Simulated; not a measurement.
# CH₄FInOS: trial inputs and their diagnosis

Aim: try 3 inputs for CH₄FInOS as typed, read how each ends, and find what has to change.

The runs use an electronic-structure code, Gaussian basis; the settings change from run to run.

## Step 1: The molecule

The structure was relaxed beforehand with PBE0-D4 in a triple-zeta def2 set. In takes a core potential in def2 sets; no spin-orbit term is included.

9 atoms, charge 0, spin multiplicity 1.

Atoms are counted from 1 here; the program's logs count them from 0.

Bond lengths: C1–O2 1.412 Å, C1–H6 1.096 Å, C1–H7 1.096 Å, C1–H8 1.095 Å, O2–In3 1.961 Å, In3–F4 1.948 Å, In3–S5 2.345 Å, S5–H9 1.345 Å. Angles: O2–C1–H6 113.7°, O2–C1–H7 109.9°, O2–C1–H8 109.1°, H6–C1–H7 107.9°, H6–C1–H8 108.0°, H7–C1–H8 108.1°, C1–O2–In3 121.8°, O2–In3–F4 111.8°, O2–In3–S5 127.7°, F4–In3–S5 120.5°, In3–S5–H9 92.1°.

## Step 2: Try 1

Input file in.yaml:

```yaml
crystal:
  periodic: [false, false, false]
  atoms:
    - {symbol: C, position_ang: [-0.878912, 0.061618, 1.486519]}
    - {symbol: O, position_ang: [-0.259113, 0.681656, 0.379791]}
    - {symbol: In, position_ang: [0.608570, -0.361429, -1.036501]}
    - {symbol: F, position_ang: [0.428011, -2.277389, -0.737000]}
    - {symbol: S, position_ang: [1.741106, 0.448563, -2.923845]}
    - {symbol: H, position_ang: [-0.953809, -1.027795, 1.395357]}
    - {symbol: H, position_ang: [-0.319246, 0.285912, 2.401644]}
    - {symbol: H, position_ang: [-1.892253, 0.461635, 1.599882]}
    - {symbol: H, position_ang: [1.525656, 1.727229, -2.565857]}
basis:
  gaussian: {orbitals: x2c-TZVPPall, fitting: {mean_field: cc-pVTZ-jkfit}}
hamiltonian: {xc: {name: PBEsol}}
scf: {max_iter: 3}
output: {forces: true}
```

Launch:

```bash
> dft run in.yaml --threads 4 --pin off --events-out ev --progress --plain --max-ram 10444MiB
```

Output:

```text
Error: invalid value for `basis.gaussian`: such a run doesn't read scf.max_iter; remove what it names
```

Run time: 0.05 s. Hardware: 4 threads of Intel Xeon at 2.80GHz, shared host.

Diagnosis: The program refused the input. The input holds a key that doesn't belong there. To mend it, remove the key, or spell it as the input reference has it.

## Step 3: Try 2

Input file in.yaml:

```yaml
crystal:
  periodic: [false, false, false]
  atoms:
    - {symbol: C, position_ang: [-0.878912, 0.061618, 1.486519]}
    - {symbol: O, position_ang: [-0.259113, 0.681656, 0.379791]}
    - {symbol: In, position_ang: [0.608570, -0.361429, -1.036501]}
    - {symbol: F, position_ang: [1.741106, 0.448563, -2.623845]}
    - {symbol: S, position_ang: [1.741106, 0.448563, -2.923845]}
    - {symbol: H, position_ang: [-0.953809, -1.027795, 1.395357]}
    - {symbol: H, position_ang: [-0.319246, 0.285912, 2.401644]}
    - {symbol: H, position_ang: [-1.892253, 0.461635, 1.599882]}
    - {symbol: H, position_ang: [1.525656, 1.727229, -2.565857]}
basis:
  gaussian: {orbitals: x2c-TZVPPall}
magnetization: {spin_polarized: true, initial_magnetization: 2}
hamiltonian: {xc: {name: LC-wPBE}}
output: {forces: true}
```

Same command.

Output:

```text
Functional definition: LC-wPBE
  name "LC-wPBE"
  cite "Vydrov & Scuseria, J. Chem. Phys. 125, 234109 (2006) doi:10.1063/1.2409292"
  cite "Heyd & Scuseria, J. Chem. Phys. 120, 7274 (2004) doi:10.1063/1.1668634"
  cite "Ernzerhof & Perdew, J. Chem. Phys. 109, 3313 (1998) doi:10.1063/1.476928"
  cite "Perdew, Burke & Ernzerhof, Phys. Rev. Lett. 77, 3865 (1996) doi:10.1103/PhysRevLett.77.3865"
  parent pbe
  parameter omega = 0.4/bohr
  exchange = pbe_x_sr(omega) + exact_x_lr(omega)
  correlation = pbe_c
1568 factors; their error is unknown
401 factors; integrals over basis functions are off by at most 1.2e-4 eV
mean field evaluation 1: about -175291.8719 eV, gradient 1.6e2 eV
mean field evaluation 2: about -175290.1362 eV, gradient 1.4e2 eV
mean field evaluation 4: about -175330.1337 eV, gradient 9.4e0 eV
mean field evaluation 8: about -175330.7095 eV, gradient 4.4e-1 eV
mean field evaluation 16: about -175330.6938 eV, gradient 1.7e-2 eV
mean field evaluation 32: about -175330.0021 eV, gradient 3.7e0 eV
a density is far from that of the atoms, so the factors are made again for it
1794 factors; integrals over basis functions are off by at most 1.2e-3 eV
402 factors; integrals over basis functions are off by at most 6.6e-5 eV
mean field -175330.69374253 eV, -6443.2841516252 hartree, gradient 2.2e-5 eV, S^2 2.016723; 0 other end points of the search recorded, 0 dependent functions left out
the calculation of the forces begins
reference -175330.69374253 eV, -6443.2841516255 hartree; 47, 45 occupied and 204, 206 virtual orbitals, 1794 factors
Total energy: -175330.69374253 eV, -6443.2841516255 hartree
Relativity: scalar
Atom 0 at    -0.878912     0.061618     1.486519 Å, force    -0.055494     0.525080    -0.211220 eV/Å
Atom 1 at    -0.259113     0.681656     0.379791 Å, force    -0.461499    -0.298635     0.850869 eV/Å
Atom 2 at     0.608570    -0.361429    -1.036501 Å, force    -3.343436    -2.857867     6.178760 eV/Å
Atom 3 at     1.741106     0.448563    -2.623845 Å, force     1.380417   -11.503482 11081.905920 eV/Å
Atom 4 at     1.741106     0.448563    -2.923845 Å, force     3.542550     7.208606 -11088.096922 eV/Å
Atom 5 at    -0.953809    -1.027795     1.395357 Å, force    -0.000827    -0.012639    -0.017088 eV/Å
Atom 6 at    -0.319246     0.285912     2.401644 Å, force    -0.064438    -0.034735    -0.009605 eV/Å
Atom 7 at    -1.892253     0.461635     1.599882 Å, force     0.008950    -0.083633     0.111472 eV/Å
Atom 8 at     1.525656     1.727229    -2.565857 Å, force    -1.006223     7.057307    -0.712188 eV/Å
Dipole moment:     0.311160    -0.040779    -0.440086 e Å
```

Wall time 14 s (4 threads of Intel Xeon at 2.80GHz, shared host); peak memory 0.91 GiB.

Diagnosis: The run converged, but a converged run isn't a right one. One atom was put on top of another. The shortest distance is 0.30 Å (F4–S5), against 1.10 Å in the relaxed molecule. It also asks for charge 0 and multiplicity 3, another species or state than the molecule above. Its energy is no property of the relaxed molecule. Fix: restore the atom's position, and set charge and spin to those of the species named.

## Step 4: Try 3

Input file in.yaml:

```yaml
crystal:
  periodic: [false, false, false]
  atoms:
    - {symbol: C, position_ang: [-0.878912, 0.061618, 1.486519]}
    - {symbol: O, position_ang: [-0.259113, 0.681656, 0.379791]}
    - {symbol: In, position_ang: [0.608570, -0.361429, -1.036501]}
    - {symbol: F, position_ang: [0.428011, -2.277389, -0.737000]}
    - {symbol: S, position_ang: [1.741106, 0.448563, -2.923845]}
    - {symbol: H, position_ang: [-0.019246, 0.285912, 2.701644]}
    - {symbol: H, position_ang: [-0.319246, 0.285912, 2.401644]}
    - {symbol: H, position_ang: [-1.892253, 0.461635, 1.599882]}
    - {symbol: H, position_ang: [1.525656, 1.727229, -2.565857]}
basis:
  gaussian: {orbitals: def2-mTZVP}
total_charge: -1
magnetization: {spin_polarized: true, initial_magnetization: 1}
hamiltonian: {xc: {name: PBE}, dispersion: d4, pseudopotentials: {relativity: scalar}}
```

The command is unchanged.

Output:

```text
Functional definition: PBE
  name "PBE"
  cite "Perdew, Burke & Ernzerhof, Phys. Rev. Lett. 77, 3865 (1996) doi:10.1103/PhysRevLett.77.3865"
  parent pbe
  parameter kappa = 0.804
  parameter beta = 0.06672455060314922
  exchange = pbe_x(kappa = kappa, mu = beta*pi^2/3)
  correlation = pbe_c(beta = beta)
1245 factors; their error is unknown
mean field evaluation 1: about -21876.4128 eV, gradient 4.3e1 eV
mean field evaluation 2: about -21729.2952 eV, gradient 1.5e2 eV
mean field evaluation 4: about -21882.1308 eV, gradient 3.6e1 eV
mean field evaluation 8: about -21888.4007 eV, gradient 3.6e0 eV
mean field evaluation 16: about -21888.4642 eV, gradient 7.9e-2 eV
mean field evaluation 32: about -21888.4644 eV, gradient 3.0e-5 eV
mean field evaluation 64: about -21883.3184 eV, gradient 5.0e0 eV
mean field -21888.46441759 eV, -804.3862308124 hartree, gradient 3.0e-5 eV, S^2 0.768244; 8 other end points of the search recorded, 0 dependent functions left out
reference -21888.46448255 eV, -804.3862331998 hartree; 33, 32 occupied and 99, 100 virtual orbitals, 1245 factors
Total energy: -21888.94248406 eV, -804.4037994311 hartree
Relativity: scalar
```

Run time: 5.5 s. Hardware: 4 threads of Intel Xeon at 2.80GHz, shared host; peak memory 0.28 GiB.

Diagnosis: The run converged, but a converged run isn't a right one. One atom was put on top of another. The shortest distance is 0.42 Å (H6–H7), against 1.10 Å in the relaxed molecule. It also asks for charge -1 and multiplicity 2, another species or state than the molecule above. Its energy is no property of the relaxed molecule. Cure: restore the atom's position, and set charge and spin to those of the species named.

## Step 5: Summary

```
try                 level      ended                                            cause    time
  1   PBEsol/x2c-TZVPPall    refused  the input holds a key that doesn't belong there  0.05 s
  2  LC-wPBE/x2c-TZVPPall  converged               one atom was put on top of another    14 s
  3        PBE/def2-mTZVP  converged               one atom was put on top of another   5.5 s
```

In words: 1 refused, 2 converged. A refusal costs next to no computing time. The dangerous case is the input that converges on a wrong geometry, charge, spin, basis or grid: often only a look at the input shows it.
